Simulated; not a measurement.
**SiOF₃ radical: one molecule under many settings**

How do the results and run time of SiOF₃ radical respond when the settings are drawn wide?

Program: an electronic-structure code, Gaussian basis. Level of theory: the settings change from run to run. These are calculated values, not measurements.

**1. The molecule**

The structure was relaxed beforehand with PBE0-D4 in a triple-zeta def2 set.

SMILES `[O][Si](F)(F)F`, 5 atoms, charge 0, spin multiplicity 2.

Atoms are counted from 1 here; the program's logs count them from 0.

Bond lengths: O1–Si2 1.650 Å, Si2–F3 1.565 Å, Si2–F4 1.564 Å, Si2–F5 1.565 Å. Angles: O1–Si2–F3 111.7°, O1–Si2–F4 105.6°, O1–Si2–F5 111.4°, F3–Si2–F4 110.3°, F3–Si2–F5 107.4°, F4–Si2–F5 110.5°.

Coordinates:

```xyz
5

O     1.0870    1.2142   -0.0162
Si   -0.0075   -0.0202   -0.0032
F    -1.3261    0.3662   -0.7524
F     0.6973   -1.2143   -0.7276
F    -0.4005   -0.4196    1.4580
```

**2. r2SCANh/def2-TZVPP**

in.yaml reads:

```yaml
crystal:
  periodic: [false, false, false]
  atoms:
    - {symbol: O, position_ang: [1.086960, 1.214228, -0.016213]}
    - {symbol: Si, position_ang: [-0.007537, -0.020201, -0.003186]}
    - {symbol: F, position_ang: [-1.326124, 0.366238, -0.752381]}
    - {symbol: F, position_ang: [0.697250, -1.214273, -0.727618]}
    - {symbol: F, position_ang: [-0.400548, -0.419592, 1.457998]}
basis:
  gaussian: {orbitals: def2-TZVPP}
magnetization: {spin_polarized: true, initial_magnetization: 1}
hamiltonian: {xc: {name: r2SCANh}}
```

Launch:

```bash
dft run in.yaml --threads 4 --pin off --events-out ev --progress --plain --max-ram 10444MiB
```

What it wrote:

```text
Functional definition: r2SCANh
  name "r2SCANh"
  cite "Bursch, Neugebauer, Ehlert & Grimme, J. Chem. Phys. 156, 134105 (2022) doi:10.1063/5.0086040"
  cite "Furness, Kaplan, Ning, Perdew & Sun, J. Phys. Chem. Lett. 11, 8208 (2020) doi:10.1021/acs.jpclett.0c02405"
  cite "Furness, Kaplan, Ning, Perdew & Sun, J. Phys. Chem. Lett. 11, 9248 (2020) doi:10.1021/acs.jpclett.0c03077"
  parent r2scan
  parameter a = 0.1
  parameter k0 = 0.174
  parameter k1 = 0.065
  parameter a1 = 4.9479
  exchange = (1 - a)*r2scan_x(k0 = k0, k1 = k1, a1 = a1) + a*exact_x
  correlation = r2scan_c
907 factors; their error is unknown
mean field evaluation 1: about -18074.9086 eV, gradient 4.0e1 eV
mean field evaluation 2: about -18070.8598 eV, gradient 5.6e1 eV
mean field evaluation 4: about -18079.1072 eV, gradient 2.0e0 eV
mean field evaluation 8: about -18079.1317 eV, gradient 5.7e-2 eV
mean field evaluation 16: about -18079.1317 eV, gradient 5.2e-4 eV
mean field evaluation 32: about -18079.1317 eV, gradient 1.1e-5 eV
mean field -18079.13166703 eV, -664.3958342876 hartree, gradient 7.6e-6 eV, S^2 0.753696; 2 other end points of the search recorded, 0 dependent functions left out
reference -18079.13167431 eV, -664.3958345552 hartree; 25, 24 occupied and 141, 142 virtual orbitals, 907 factors
Total energy: -18079.13167431 eV, -664.3958345552 hartree
```

Wall time 14 s (4 threads of Arm Neoverse V2, shared host); peak memory 0.66 GiB.

⟨S²⟩ 0.754.

**3. PBE0/def2-TZVP**

Set apart from the defaults: charge +1, multiplicity 1.

in.yaml, as its differences from that of step 2:

```diff
@@ -9,4 +9,5 @@
 basis:
-  gaussian: {orbitals: def2-TZVPP}
-magnetization: {spin_polarized: true, initial_magnetization: 1}
-hamiltonian: {xc: {name: r2SCANh}}
+  gaussian: {orbitals: def2-TZVP}
+total_charge: 1
+hamiltonian: {xc: {name: PBE0}}
+output: {forces: true}
```

Launched as before.

What it wrote, shortened:

```text
Functional definition: PBE0
  name "PBE0"
  cite "Adamo & Barone, J. Chem. Phys. 110, 6158 (1999) doi:10.1063/1.478522"
  cite "Perdew, Burke & Ernzerhof, Phys. Rev. Lett. 77, 3865 (1996) doi:10.1103/PhysRevLett.77.3865"
  parent pbe
[...]
887 factors; their error is unknown
[...]
mean field -18055.55556389 eV, -663.5294284778 hartree, gradient 5.6e-6 eV, S^2 0.000000; 4 other end points of the search recorded, 0 dependent functions left out
[...]
reference -18055.55557994 eV, -663.5294290677 hartree; 24, 24 occupied and 137, 137 virtual orbitals, 887 factors
Total energy: -18055.55557994 eV, -663.5294290677 hartree
Atom 0 at     1.086960     1.214228    -0.016213 Å, force     1.151891     0.779830    -0.167613 eV/Å
Atom 1 at    -0.007537    -0.020201    -0.003186 Å, force    -3.085351    -2.453397     0.338453 eV/Å
Atom 2 at    -1.326124     0.366238    -0.752381 Å, force     0.745869     0.349383     0.104767 eV/Å
Atom 3 at     0.697250    -1.214273    -0.727618 Å, force     0.614682     0.797014     0.028516 eV/Å
Atom 4 at    -0.400548    -0.419592     1.457998 Å, force     0.572909     0.527170    -0.304123 eV/Å
Dipole moment:     0.368884     0.307279    -0.037879 e Å
```

It took 5.5 s on 4 threads of Arm Neoverse V2, shared host; peak memory 0.39 GiB.

Largest force 3.956 eV/Å.

**4. SPW92/STO-3G**

in.yaml, as its differences from that of step 3:

```diff
@@ -9,5 +9,4 @@
 basis:
-  gaussian: {orbitals: def2-TZVP}
-total_charge: 1
-hamiltonian: {xc: {name: PBE0}}
-output: {forces: true}
+  gaussian: {orbitals: STO-3G}
+magnetization: {spin_polarized: true, initial_magnetization: 1}
+hamiltonian: {xc: {name: SPW92}}
```

The command is unchanged.

What it wrote:

```text
Functional definition: SPW92
  name "SPW92"
  cite "Dirac, Proc. Camb. Phil. Soc. 26, 376 (1930) doi:10.1017/S0305004100016108"
  cite "Slater, Phys. Rev. 81, 385 (1951) doi:10.1103/PhysRev.81.385"
  cite "Perdew & Wang, Phys. Rev. B 45, 13244 (1992) doi:10.1103/PhysRevB.45.13244"
  exchange = slater_x
  correlation = pw_c
380 factors; integrals over basis functions are off by at most 2.1e-5 eV
mean field evaluation 1: about -17732.6744 eV, gradient 2.0e1 eV
mean field evaluation 2: about -17728.6266 eV, gradient 3.4e1 eV
mean field evaluation 4: about -17735.6980 eV, gradient 5.2e0 eV
mean field evaluation 8: about -17735.8460 eV, gradient 1.3e0 eV
mean field evaluation 16: about -17735.9006 eV, gradient 1.1e-5 eV
mean field evaluation 32: about -17735.8638 eV, gradient 9.2e-1 eV
mean field -17735.90057714 eV, -651.7823243845 hartree, gradient 1.0e-5 eV, S^2 0.751794; 5 other end points of the search recorded, 0 dependent functions left out
reference -17735.90058709 eV, -651.7823247502 hartree; 25, 24 occupied and 4, 5 virtual orbitals, 380 factors
Total energy: -17735.90058709 eV, -651.7823247502 hartree
```

Run time: 0.6 s. Hardware: 4 threads of Arm Neoverse V2, shared host.

⟨S²⟩ 0.752.

**5. HSE06/6-31++G****

Set apart from the defaults: charge -1, multiplicity 1, atoms shaken by 0.03 Å, D4 dispersion.

in.yaml reads:

```yaml
crystal:
  periodic: [false, false, false]
  atoms:
    - {symbol: O, position_ang: [1.107983, 1.254687, 0.014421]}
    - {symbol: Si, position_ang: [-0.054448, 0.006157, -0.025336]}
    - {symbol: F, position_ang: [-1.316562, 0.401525, -0.743960]}
    - {symbol: F, position_ang: [0.738741, -1.188557, -0.768643]}
    - {symbol: F, position_ang: [-0.363723, -0.429836, 1.441131]}
basis:
  gaussian: {orbitals: "6-31++G**"}
total_charge: -1
hamiltonian: {xc: {name: HSE06}, dispersion: d4}
```

Launched as before.

What it wrote, shortened:

```text
Functional definition: HSE06
  name "HSE06"
  cite "Heyd, Scuseria & Ernzerhof, J. Chem. Phys. 118, 8207 (2003) doi:10.1063/1.1564060"
  cite "Krukau, Vydrov, Izmaylov & Scuseria, J. Chem. Phys. 125, 224106 (2006) doi:10.1063/1.2404663"
  cite "Heyd & Scuseria, J. Chem. Phys. 120, 7274 (2004) doi:10.1063/1.1668634"
  cite "Ernzerhof & Perdew, J. Chem. Phys. 109, 3313 (1998) doi:10.1063/1.476928"
  cite "Perdew, Burke & Ernzerhof, Phys. Rev. Lett. 77, 3865 (1996) doi:10.1103/PhysRevLett.77.3865"
  parent pbe
[...]
  # The whole range is PBE's own exchange, as in plane waves. The composition of these papers is wPBEh.
[...]
851 factors; their error is unknown
78 factors; integrals over basis functions are off by at most 6.0e-7 eV
[...]
mean field -18068.28231557 eV, -663.9971279756 hartree, gradient 3.6e-5 eV, S^2 0.000000; 0 other end points of the search recorded, 0 dependent functions left out
reference -18068.28237184 eV, -663.9971300434 hartree; 25, 25 occupied and 74, 74 virtual orbitals, 851 factors
Total energy: -18068.36486574 eV, -664.0001616383 hartree
```

Run time: 0.9 s. Hardware: 4 threads of Arm Neoverse V2, shared host.

**6. PBE-QIDH/6-31G***

This run has relativity set to scalar.

in.yaml reads:

```yaml
crystal:
  periodic: [false, false, false]
  atoms:
    - {symbol: O, position_ang: [1.086960, 1.214228, -0.016213]}
    - {symbol: Si, position_ang: [-0.007537, -0.020201, -0.003186]}
    - {symbol: F, position_ang: [-1.326124, 0.366238, -0.752381]}
    - {symbol: F, position_ang: [0.697250, -1.214273, -0.727618]}
    - {symbol: F, position_ang: [-0.400548, -0.419592, 1.457998]}
basis:
  gaussian: {orbitals: "6-31G*"}
magnetization: {spin_polarized: true, initial_magnetization: 1}
hamiltonian: {xc: {name: PBE-QIDH}, pseudopotentials: {relativity: scalar}}
output: {forces: true}
```

The command is unchanged.

What it wrote, shortened:

```text
Functional definition: PBE-QIDH
  name "PBE-QIDH"
  cite "Brémond, Sancho-García, Pérez-Jiménez & Adamo, J. Chem. Phys. 141, 031101 (2014) doi:10.1063/1.4890314"
  cite "Perdew, Burke & Ernzerhof, Phys. Rev. Lett. 77, 3865 (1996) doi:10.1103/PhysRevLett.77.3865"
[...]
665 factors; integrals over basis functions are off by at most 9.4e-4 eV
[...]
mean field -18074.33996861 eV, -664.2197426186 hartree, gradient 1.8e-6 eV, S^2 0.753377; 2 other end points of the search recorded, 0 dependent functions left out
9 core orbitals not correlated: weight in the atoms' cores, before any rotation towards them, 1.000 or more for the frozen orbitals, at most 0.000 for the correlated occupied ones
reference -18074.33997832 eV, -664.2197429757 hartree; 16, 15 occupied and 54, 55 virtual orbitals, 665 factors
second order -22.20098558 eV of doubles, -0.00000000 eV of singles
[...]
Total energy: -18081.74030685 eV, -664.4917000330 hartree
Relativity: scalar
Atom 0 at     1.086960     1.214228    -0.016213 Å, force     0.196514     0.240537     0.001834 eV/Å
Atom 1 at    -0.007537    -0.020201    -0.003186 Å, force    -0.032418    -0.051802    -0.006054 eV/Å
Atom 2 at    -1.326124     0.366238    -0.752381 Å, force    -0.249386     0.101368    -0.159235 eV/Å
Atom 3 at     0.697250    -1.214273    -0.727618 Å, force     0.142380    -0.222827    -0.136652 eV/Å
Atom 4 at    -0.400548    -0.419592     1.457998 Å, force    -0.057090    -0.067277     0.300107 eV/Å
Dipole moment:    -0.032740    -0.011839     0.009491 e Å
```

Wall time 6 s (4 threads of Arm Neoverse V2, shared host).

Largest force 0.313 eV/Å, dipole 0.17 D, ⟨S²⟩ 0.753.

**7. PBE0/def2-TZVPD**

Set apart from the defaults: D3(BJ) dispersion.

in.yaml, as its differences from that of step 6:

```diff
@@ -9,5 +9,5 @@
 basis:
-  gaussian: {orbitals: "6-31G*"}
+  gaussian: {orbitals: def2-TZVPD}
 magnetization: {spin_polarized: true, initial_magnetization: 1}
-hamiltonian: {xc: {name: PBE-QIDH}, pseudopotentials: {relativity: scalar}}
+hamiltonian: {xc: {name: PBE0}, dispersion: d3bj}
 output: {forces: true}
```

The command is unchanged.

What it wrote, shortened:

```text
Functional definition: PBE0
  name "PBE0"
  cite "Adamo & Barone, J. Chem. Phys. 110, 6158 (1999) doi:10.1063/1.478522"
  cite "Perdew, Burke & Ernzerhof, Phys. Rev. Lett. 77, 3865 (1996) doi:10.1103/PhysRevLett.77.3865"
  parent pbe
[...]
1071 factors; their error is unknown
[...]
mean field -18071.31479486 eV, -664.1085695341 hartree, gradient 4.2e-6 eV, S^2 0.752749; 2 other end points of the search recorded, 0 dependent functions left out
[...]
reference -18071.31484295 eV, -664.1085713013 hartree; 25, 24 occupied and 178, 179 virtual orbitals, 1071 factors
Total energy: -18071.37525288 eV, -664.1107913252 hartree
Atom 0 at     1.086960     1.214228    -0.016213 Å, force     0.007082     0.007200    -0.002051 eV/Å
Atom 1 at    -0.007537    -0.020201    -0.003186 Å, force    -0.008801    -0.010110    -0.000916 eV/Å
Atom 2 at    -1.326124     0.366238    -0.752381 Å, force    -0.003848     0.005388    -0.001630 eV/Å
Atom 3 at     0.697250    -1.214273    -0.727618 Å, force     0.006547    -0.001751    -0.001351 eV/Å
Atom 4 at    -0.400548    -0.419592     1.457998 Å, force    -0.000981    -0.000727     0.005948 eV/Å
Dipole moment:    -0.025175    -0.012179     0.006478 e Å
```

Wall time 12 s (4 threads of Arm Neoverse V2, shared host); peak memory 0.79 GiB.

Largest force 0.013 eV/Å, dipole 0.14 D, ⟨S²⟩ 0.753.

**8. B97/def2-mTZVPP**

This run has atoms shaken by 0.15 Å.

in.yaml reads:

```yaml
crystal:
  periodic: [false, false, false]
  atoms:
    - {symbol: O, position_ang: [1.148855, 1.128745, -0.081212]}
    - {symbol: Si, position_ang: [-0.238954, -0.171609, -0.199078]}
    - {symbol: F, position_ang: [-1.436019, 0.397082, -0.690791]}
    - {symbol: F, position_ang: [0.594956, -1.134654, -0.937199]}
    - {symbol: F, position_ang: [-0.470135, -0.544657, 1.405192]}
basis:
  gaussian: {orbitals: def2-mTZVPP}
magnetization: {spin_polarized: true, initial_magnetization: 1}
hamiltonian: {xc: {name: B97}}
```

The command is unchanged.

What it wrote, shortened:

```text
Functional definition: B97
  name "B97"
  cite "Becke, J. Chem. Phys. 107, 8554 (1997) doi:10.1063/1.475007"
[...]
      + integral(e_c_pw_opposite_spin*poly(b97_u_opposite, cos0, cos1, cos2))
856 factors; their error is unknown
[...]
mean field -18077.27391176 eV, -664.3275630410 hartree, gradient 8.4e-6 eV, S^2 0.753882; 2 other end points of the search recorded, 0 dependent functions left out
reference -18077.27392929 eV, -664.3275636852 hartree; 25, 24 occupied and 98, 99 virtual orbitals, 856 factors
Total energy: -18077.27392929 eV, -664.3275636852 hartree
```

It took 11 s on 4 threads of Arm Neoverse V2, shared host; peak memory 0.51 GiB.

⟨S²⟩ 0.754.

**9. revPBE/x2c-TZVPPall**

in.yaml reads:

```yaml
crystal:
  periodic: [false, false, false]
  atoms:
    - {symbol: O, position_ang: [1.086960, 1.214228, -0.016213]}
    - {symbol: Si, position_ang: [-0.007537, -0.020201, -0.003186]}
    - {symbol: F, position_ang: [-1.326124, 0.366238, -0.752381]}
    - {symbol: F, position_ang: [0.697250, -1.214273, -0.727618]}
    - {symbol: F, position_ang: [-0.400548, -0.419592, 1.457998]}
basis:
  gaussian: {orbitals: x2c-TZVPPall}
magnetization: {spin_polarized: true, initial_magnetization: 1}
hamiltonian: {xc: {name: revPBE}}
```

The command is unchanged.

What it wrote:

```text
Functional definition: revPBE
  name "revPBE"
  cite "Zhang & Yang, Phys. Rev. Lett. 80, 890 (1998) doi:10.1103/PhysRevLett.80.890"
  cite "Perdew, Burke & Ernzerhof, Phys. Rev. Lett. 77, 3865 (1996) doi:10.1103/PhysRevLett.77.3865"
  parameter kappa = 1.245
  parameter beta = 0.06672455060314922
  exchange = pbe_x(kappa = kappa, mu = beta*pi^2/3)
  correlation = pbe_c(beta = beta)
921 factors; their error is unknown
mean field evaluation 1: about -18099.0141 eV, gradient 4.4e1 eV
mean field evaluation 2: about -18087.7855 eV, gradient 7.7e1 eV
mean field evaluation 4: about -18104.2569 eV, gradient 2.0e0 eV
mean field evaluation 8: about -18104.2520 eV, gradient 5.1e-2 eV
mean field evaluation 16: about -18104.2520 eV, gradient 1.7e-3 eV
mean field evaluation 32: about -18104.2520 eV, gradient 1.5e-5 eV
mean field -18104.25204017 eV, -665.3189909735 hartree, gradient 6.6e-6 eV, S^2 0.752179; 3 other end points of the search recorded, 0 dependent functions left out
reference -18104.25207334 eV, -665.3189921923 hartree; 25, 24 occupied and 141, 142 virtual orbitals, 921 factors
Total energy: -18104.25207334 eV, -665.3189921923 hartree
Relativity: scalar
```

Wall time 6 s (4 threads of Arm Neoverse V2, shared host); peak memory 0.33 GiB.

⟨S²⟩ 0.752.

**10. wB97X-V/x2c-TZVPPall**

This run has charge +1, multiplicity 1, atoms shaken by 0.03 Å.

in.yaml reads:

```yaml
crystal:
  periodic: [false, false, false]
  atoms:
    - {symbol: O, position_ang: [1.077044, 1.240696, -0.031475]}
    - {symbol: Si, position_ang: [-0.011804, -0.013714, -0.033439]}
    - {symbol: F, position_ang: [-1.293978, 0.340312, -0.711141]}
    - {symbol: F, position_ang: [0.691528, -1.189604, -0.737307]}
    - {symbol: F, position_ang: [-0.349016, -0.397780, 1.400609]}
basis:
  gaussian: {orbitals: x2c-TZVPPall}
total_charge: 1
hamiltonian: {xc: {name: wB97X-V}}
```

The command is unchanged.

What it wrote, shortened:

```text
Functional definition: wB97X-V
  name "wB97X-V"
  cite "Mardirossian & Head-Gordon, Phys. Chem. Chem. Phys. 16, 9904 (2014) doi:10.1039/C3CP54374A"
  cite "Becke, J. Chem. Phys. 107, 8554 (1997) doi:10.1063/1.475007"
  cite "Vydrov & Van Voorhis, J. Chem. Phys. 133, 244103 (2010) doi:10.1063/1.3521275"
[...]
      + integral(e_c_pw_opposite_spin*poly(b97_u_opposite, cos0, cos1)) + vv10(b, c)
921 factors; their error is unknown
160 factors; integrals over basis functions are off by at most 4.3e-6 eV
[...]
mean field -18089.03137218 eV, -664.7596417416 hartree, gradient 7.0e-6 eV, S^2 0.000000; 2 other end points of the search recorded, 0 dependent functions left out
reference -18089.03137111 eV, -664.7596417025 hartree; 24, 24 occupied and 142, 142 virtual orbitals, 921 factors
Total energy: -18089.03137111 eV, -664.7596417025 hartree
Relativity: scalar
```

Wall time 16 s (4 threads of Arm Neoverse V2, shared host); peak memory 0.51 GiB.

**11. The runs in one table**

```
               level  charge  multiplicity  geometry  functions  energy (eV)   time
  r2SCANh/def2-TZVPP       0             2   relaxed        166   -18079.132   14 s
      PBE0/def2-TZVP       1             1   relaxed        161   -18055.556  5.5 s
        SPW92/STO-3G       0             2   relaxed         29   -17735.901  0.6 s
     HSE06/6-31++G**      -1             1    shaken         99   -18068.365  0.9 s
     PBE-QIDH/6-31G*       0             2   relaxed         79   -18081.740    6 s
     PBE0/def2-TZVPD       0             2   relaxed        203   -18071.375   12 s
     B97/def2-mTZVPP       0             2    shaken        123   -18077.274   11 s
 revPBE/x2c-TZVPPall       0             2   relaxed        166   -18104.252    6 s
wB97X-V/x2c-TZVPPall       1             1    shaken        166   -18089.031   16 s
```

**12. Results**

| quantity | value |
| --- | --- |
| runs | 9 |
| quickest | SPW92/STO-3G, 0.6 s |
| slowest | wB97X-V/x2c-TZVPPall, 16 s |
| spread of total energies, same state and geometry | 368.4 eV |
| dipole, same state and geometry | 0.14 to 0.17 D |

Run time spans a factor of 26, from SPW92/STO-3G to wB97X-V/x2c-TZVPPall. The jobs differ in tasks and options as well as level. Total energies at one charge and spin differ by 368 eV between levels, so only differences within one level mean anything. Some of these runs are scalar-relativistic and others not, which shifts the totals of all-electron atoms past neon by eV; core potentials, where a basis has them, take the core out of the total altogether. At the PBE0-D4/def2-TZVP geometry and in the same state, runs without warnings or point charges leave forces up to 0.31 eV/Å (PBE-QIDH/6-31G*).
